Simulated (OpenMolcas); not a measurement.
# Os⁵⁺ among point charges: CASSCF and CASPT2 levels and susceptibility, part 2 of 2

How does a field of 6 point charges split the states of Os⁵⁺, and what χT follows?

OpenMolcas 26.06; ANO-RCC-VDZP, DKH2, active space 3 electrons in 5 orbitals (5d), orbitals: per spin and parity. Surroundings: 6 point charges of -0.8 e arranged as a tetragonal octahedron (D4h), 1.98 Å from the ion, with the axial distance 1.960 Å.

### 6 CASPT2: IPEA 0.25, imaginary shift 0.1 (closed shells correlated: 5s 5p)

Contents of a.inp:

```
>>> COPY JOB001 $Project.JobIph
&CASPT2
Multistate=10 1 2 3 4 5 6 7 8 9 10
NoMult
Frozen=14 16
IPEA=0.25
Imaginary=0.1
MaxIter=60
WThr=0.0 0.3 0.05
PrWF=0.5
NoMix
>>> COPY JOB002 $Project.JobIph
&CASPT2
Multistate=40 1 2 3 4 5 6 7 8 9 10 11 12 13 14 15 16 17 18 19 20 21 22
23 24 25 26 27 28 29 30 31 32 33 34 35 36 37 38 39 40
NoMult
Frozen=14 16
IPEA=0.25
Imaginary=0.1
MaxIter=60
WThr=0.0 0.3 0.05
PrWF=0.5
NoMix
```

On the command line:

```console
$ OMP_NUM_THREADS=1 MOLCAS_MEM=1689 MOLCAS_PROJECT=a pymolcas a.inp > a.log
```

What it wrote:

```text
Orbital specifications:
      -----------------------

      Symmetry species                           1   2
                                                ag  au
      Frozen orbitals                           14  16
      Inactive orbitals                          1   3
      Active orbitals                            5   0
      Secondary orbitals                        16  13
      Deleted orbitals                           0   0
      Number of basis functions                 36  32
Type of calculation                        SS-CASPT2
      Fock operator                              state-specific
      IPEA shift                                 0.25
      Real shift                                 0.00
      Imaginary shift                            0.10
      The input orbitals will be transformed to quasi-canonical
Reference energy:      -17238.7135349195
      E2 (Non-variational):      -0.1671376170
      Shift correction:          -0.0000495687
      E2 (Variational):          -0.1671871857
      Total energy:          -17238.8807221052
      Residual norm:              0.0000004938
      Reference weight:           0.97317
      Contributions to the CASPT2 correlation energy
      Active & Virtual Only:         -0.0091926966
      One Inactive Excited:          -0.0751069942
      Two Inactive Excited:          -0.0828379262
Reference energy:      -17238.6950604959
      E2 (Non-variational):      -0.1669078842
      Shift correction:          -0.0000493327
      E2 (Variational):          -0.1669572169
      Total energy:          -17238.8620177127
      Residual norm:              0.0000004877
      Reference weight:           0.97323
      Contributions to the CASPT2 correlation energy
      Active & Virtual Only:         -0.0091165933
      One Inactive Excited:          -0.0751501795
      Two Inactive Excited:          -0.0826411115
::    CASPT2 Root  1     Total energy: -17238.88072211
::    CASPT2 Root  2     Total energy: -17238.86201771
::    CASPT2 Root  3     Total energy: -17238.86173533
::    CASPT2 Root  4     Total energy: -17238.86173534
::    CASPT2 Root  5     Total energy: -17238.84944587
::    CASPT2 Root  6     Total energy: -17238.84944587
::    CASPT2 Root  7     Total energy: -17238.84908094
::    CASPT2 Root  8     Total energy: -17238.80403320
::    CASPT2 Root  9     Total energy: -17238.80403321
::    CASPT2 Root 10     Total energy: -17238.80292481
Orbital specifications:
      -----------------------

      Symmetry species                           1   2
                                                ag  au
      Frozen orbitals                           14  16
      Inactive orbitals                          1   3
      Active orbitals                            5   0
      Secondary orbitals                        16  13
      Deleted orbitals                           0   0
      Number of basis functions                 36  32
Type of calculation                        SS-CASPT2
      Fock operator                              state-specific
      IPEA shift                                 0.25
      Real shift                                 0.00
      Imaginary shift                            0.10
      The input orbitals will be transformed to quasi-canonical
Reference energy:      -17238.6382170251
      E2 (Non-variational):      -0.1728662204
      Shift correction:          -0.0000649195
      E2 (Variational):          -0.1729311399
      Total energy:          -17238.8111481649
      Residual norm:              0.0000003618
      Reference weight:           0.97114
      Contributions to the CASPT2 correlation energy
      Active & Virtual Only:         -0.0120523809
      One Inactive Excited:          -0.0767283983
      Two Inactive Excited:          -0.0840854411
Reference energy:      -17238.6381088883
      E2 (Non-variational):      -0.1731742125
      Shift correction:          -0.0000662606
      E2 (Variational):          -0.1732404731
      Total energy:          -17238.8113493614
      Residual norm:              0.0000003624
      Reference weight:           0.97099
      Contributions to the CASPT2 correlation energy
      Active & Virtual Only:         -0.0120650776
      One Inactive Excited:          -0.0770344984
      Two Inactive Excited:          -0.0840746365
::    CASPT2 Root  1     Total energy: -17238.81114816
::    CASPT2 Root  2     Total energy: -17238.81134936
::    CASPT2 Root  3     Total energy: -17238.80865338
::    CASPT2 Root  4     Total energy: -17238.80852994
::    CASPT2 Root  5     Total energy: -17238.80852995
::    CASPT2 Root  6     Total energy: -17238.80183261
::    CASPT2 Root  7     Total energy: -17238.79775495
::    CASPT2 Root  8     Total energy: -17238.79770425
::    CASPT2 Root  9     Total energy: -17238.79770426
::    CASPT2 Root 10     Total energy: -17238.78585966
::    CASPT2 Root 11     Total energy: -17238.78585966
::    CASPT2 Root 12     Total energy: -17238.78534686
::    CASPT2 Root 13     Total energy: -17238.78602859
::    CASPT2 Root 14     Total energy: -17238.78508213
::    CASPT2 Root 15     Total energy: -17238.78508213
::    CASPT2 Root 16     Total energy: -17238.77871285
::    CASPT2 Root 17     Total energy: -17238.77827574
::    CASPT2 Root 18     Total energy: -17238.77473348
::    CASPT2 Root 19     Total energy: -17238.77473348
::    CASPT2 Root 20     Total energy: -17238.77356420
::    CASPT2 Root 21     Total energy: -17238.76503878
::    CASPT2 Root 22     Total energy: -17238.76450713
::    CASPT2 Root 23     Total energy: -17238.76450713
::    CASPT2 Root 24     Total energy: -17238.76405620
::    CASPT2 Root 25     Total energy: -17238.76405618
::    CASPT2 Root 26     Total energy: -17238.76207445
::    CASPT2 Root 27     Total energy: -17238.74967638
::    CASPT2 Root 28     Total energy: -17238.74871033
::    CASPT2 Root 29     Total energy: -17238.72785311
::    CASPT2 Root 30     Total energy: -17238.72571703
```

Time for this run: 5.3 s (1 thread of Arm Neoverse V1, shared host).

SS-CASPT2: lowest energy less the reference's lowest, -0.1672 hartree; reference weights 0.967 to 0.973.

States without spin-orbit coupling:

```csv
state,degeneracy,E (cm-1),free-ion L (%)
4B1,1,0,F (100)
4B2,1,4105,F (100)
4E,2,4167,F (100)
4E,2,6864,F (98)
4A2,1,6944,F (98)
2A1,1,15226,G (77)
2B1,1,15270,G (77)
2A2,1,15817,G (71)
2E,2,15844,G (70)
4E,2,16831,P (98)
4A2,1,17075,P (98)
2A1,1,17314,G (100)
2B2,1,18209,G (88)
2E,2,18220,G (88)
2A2,1,20783,H (50)
2E,2,20820,H (71)
2B2,1,20932,H (77)
2E,2,20991,H (60)
2A1,1,22388,H (57)
2B1,1,22484,H (56)
2E,2,23262,P (53)
2A2,1,23518,P (49)
2A2,1,25390,H (82)
2E,2,25506,H (83)
```

With spin-orbit coupling:

| E (cm-1) | Degeneracy | Label | 2S+1 | g |
| --- | --- | --- | --- | --- |
| 0 | 2 | E1/2 | 4 | 0.44 1.15 1.15 |
| 75 | 2 | E3/2 | 4 | 0.67 0.67 1.40 |
| 7180 | 2 | E1/2 | 4 | 1.31 3.33 3.33 |
| 7210 | 2 | E3/2 | 4 | 1.95 1.95 4.07 |
| 8640 | 2 | E3/2 | 4 | 1.03 1.03 1.11 |
| 12890 | 2 | E1/2 | 4 | 2.73 2.73 2.75 |
| 12990 | 2 | E3/2 | 4 | 1.08 3.56 3.56 |
| 13000 | 2 | E1/2 | 4 | 2.04 2.04 4.50 |
| 14060 | 2 | E3/2 | 4 | 2.90 2.90 3.01 |
| 15330 | 2 | E1/2 | 4 | 2.63 2.66 2.66 |
| 15360 | 2 | E3/2 | 4 | 2.65 2.68 2.68 |
| 16220 | 2 | E3/2 | 4 | 1.08 1.08 3.77 |
| 16230 | 2 | E1/2 | 4 | 0.03 2.79 2.79 |
| 17790 | 2 | E1/2 | 4 | 4.12 4.12 4.32 |
| 18430 | 2 | E1/2 | 4 | 1.31 1.31 3.81 |
| 18490 | 2 | E3/2 | 4 | 2.01 2.01 3.10 |
| 19180 | 2 | E1/2 | 4 | 1.94 2.22 2.22 |
| 24830 | 2 | E3/2 | 2 | 0.10 3.18 3.18 |
| 24840 | 2 | E1/2 | 2 | 0.94 0.94 4.59 |
| 25150 | 2 | E1/2 | 2 | 1.27 1.72 1.72 |
| 26650 | 2 | E3/2 | 2 | 0.30 3.63 3.63 |
| 26670 | 2 | E1/2 | 2 | 0.31 0.31 5.52 |
| 26730 | 2 | E3/2 | 2 | 1.54 2.99 2.99 |
| 27390 | 2 | E1/2 | 2 | 0.72 0.72 4.37 |

Powder χT (cm³ K/mol): 0.09 at 2 K, 0.09 at 5 K, 0.09 at 10 K, 0.09 at 20 K, 0.10 at 50 K, 0.11 at 100 K, 0.11 at 150 K, 0.11 at 200 K, 0.12 at 250 K, 0.12 at 300 K.

### 7 The methods side by side

A. CASSCF
B. SS-CASPT2, IPEA 0.25, imaginary shift 0.1 (closed shells correlated: 5s 5p)

```csv
method,ground state,first state of that spin (cm-1),first gap with spin-orbit (cm-1),χT at 300 K
A,4B1,4B2 4055,75.7,0.12
B,4B1,4B2 4105,74.8,0.12
```

### 8 What came out

The summary covers parts 1 to 2.

| quantity | value |
| --- | --- |
| method | SS-CASPT2, IPEA 0.25, imaginary shift 0.1 (closed shells correlated: 5s 5p) |
| spin-free ground state | 4B1, 1-fold in its orbital part |
| first state of the same spin within the active space | 4B2 at 4110 cm⁻¹ |
| lowest level | 2-fold E1/2, g = 0.44, 1.15, 1.15 |
| next level | 74.8 cm⁻¹ |
| χT at 300 K | 0.12 cm³ K/mol |
| effective moment at 300 K | 0.98 μB |

Cost by method:

```csv
method,time of its own steps,time with the reference
A. CASSCF,10 s,10 s
"B. SS-CASPT2, IPEA 0.25, imaginary shift 0.1, +5s 5p",5.3 s,16 s
```

Times are of one thread on a shared host.

What this shows: The spin-free ground state (4B1) comes to 100 % from free-ion F terms and keeps the highest spin of the shell. χT at 300 K is 0.12, against 1.88 cm³ K/mol for the spin alone, so spin-orbit coupling lowers it. The field of point charges can differ much from that of real complexes. Point charges carry no covalency, so the field is a model and not that of real ligands.
